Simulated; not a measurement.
**MgAu: what a guessed cell relaxes into**

The task: take a trial cell of MgAu to zero force and stress.

Program: an electronic-structure code. Level of theory: DFT PBE, scalar-relativistic, plane waves, PAW. These are calculated values, not measurements.

## Step 1: The system as given

Symmetry: P4mm, No. 99, tetragonal system. Conventional cell: a = 3.274 Å, b = 3.274 Å, c = 16.000 Å, α = 90.00°, β = 90.00°, γ = 90.00°. Mg (site symmetry 4mm) is surrounded by 4 Au at 2.83 Å. Au (site symmetry 4mm) is surrounded by 4 Mg at 2.83 Å.

As a file:

```xyz
2
Lattice="3.2735 0.0000 0.0000 0.0000 3.2735 0.0000 0.0000 0.0000 16.0000" Properties=species:S:1:pos:R:3 pbc="T T F"
Mg    1.6368    1.6368    8.8184
Au    0.0000    0.0000    7.1816
```

The cell is invented: thin slice cut from a crystal along (001). 

It is a sheet, periodic along a and b, with vacuum along c; volumes and pressures of the box carry no meaning, and space groups named for it are those of the box.

## Step 2: The guess as it stands, on a coarse mesh

File input.yaml:

```yaml
crystal:
  lattice:
    - [3.273539, 0.0, 0.0]
    - [0.0, 3.273539, 0.0]
    - [0.0, 0.0, 16.0]
  atoms:
    - { symbol: Mg, position: [0.5, 0.5, 0.55114905] }
    - { symbol: Au, position: [0.0, 0.0, 0.44885095] }
  periodic: [true, true, false]
basis:
  ecutwfc: 420
kpoints:
  mp_grid: { grid: [6, 6, 1] }
hamiltonian:
  xc: pbe
scf:
  occupations: { method: gaussian, width: 0.1 }
  lower_state_search: "off"
output:
  forces: true
  stress: true
  eigenvalues: true
```

Launch:

```
dft run input.yaml --threads 1 --pin off --max-ram 2048MiB --backend cpu --events-out ev --progress --plain --runs-dir out
```

The log of the run, shortened:

```text
Warning: crystal.periodic: the lattice vector that does not repeat stood 0.000° off the slab's normal, 16.000 Å along it as the deck builds it. The run solves the slab on a vector along the normal, 27.074 Å long, with every atom where it was (on the deck's vector they left 14.36 Å outside [...]
Warning: RAYON_NUM_THREADS=1 ignored (pool sized by the plan → 1); use --threads N
[...]
Pseudopotentials: kind: paw
Pseudopotential: Mg, paw, valence charge 10, recommended cutoff 420 eV (normal), Mg.paw
Pseudopotential: Au, paw, valence charge 19, recommended cutoff 420 eV (normal), Au.paw
Functional definition: PBE
[...]
Crystal: 2 atoms, lattice volume = 290.122 Å³
Basis set: ecut = 420 eV, 5739 PW (Γ), exchange–correlation on 48×48×384 points (8 copies of the dense FFT grid, shifted against one another)
[...]
SCF converged after 8 iterations
Free energy (F): -15072.842005 eV
[...]
E sigma→0 (E₀):  -15072.841656 eV
Entropy (-TS):   -0.000698 eV (-0.349 meV/atom)
Fermi energy:    -4.223241 eV
[...]
--- Forces (eV/Å), atoms counted from 1 ---
  atom   1  Mg    -0.00000000     0.00000000    -0.85756375
  atom   2  Au     0.00000000     0.00000000     0.85757364
[...]
--- 2D stress c σ (N/m, compression-positive) ---
       -2.548446       0.000000       0.000000
        0.000000      -2.548446       0.000000
        0.000000       0.000000       0.000000
  P = ½ c Tr σ = -2.5484 N/m
--- Band table (eV; the first three rows and the last of 10) ---
  k-point 0: bands = ["-109.1924", "-80.5287", "-60.6451", "-60.6145", "-60.6145", "-47.2969", "-47.2704", "-47.2704", "-10.6735", "-8.6684", "-8.3787", "-7.4148", "-7.4148", "-7.0338", "-5.7930", "-2.7053", "-0.6895 (-0.7263°)", "0.2523", "0.6965"]
[...]
  ° read free of the cell's end (the report's vacuum.weakly_bound_levels)
```

Wall time 5.7 s (1 thread of Arm Neoverse V1, shared host); peak memory 0.4 GiB.

The probe gives largest force 0.86 eV/Å, gap on this mesh none (metal). A guess like this is first relaxed loosely on the coarse mesh.

(Continued in part 2 of 4.)
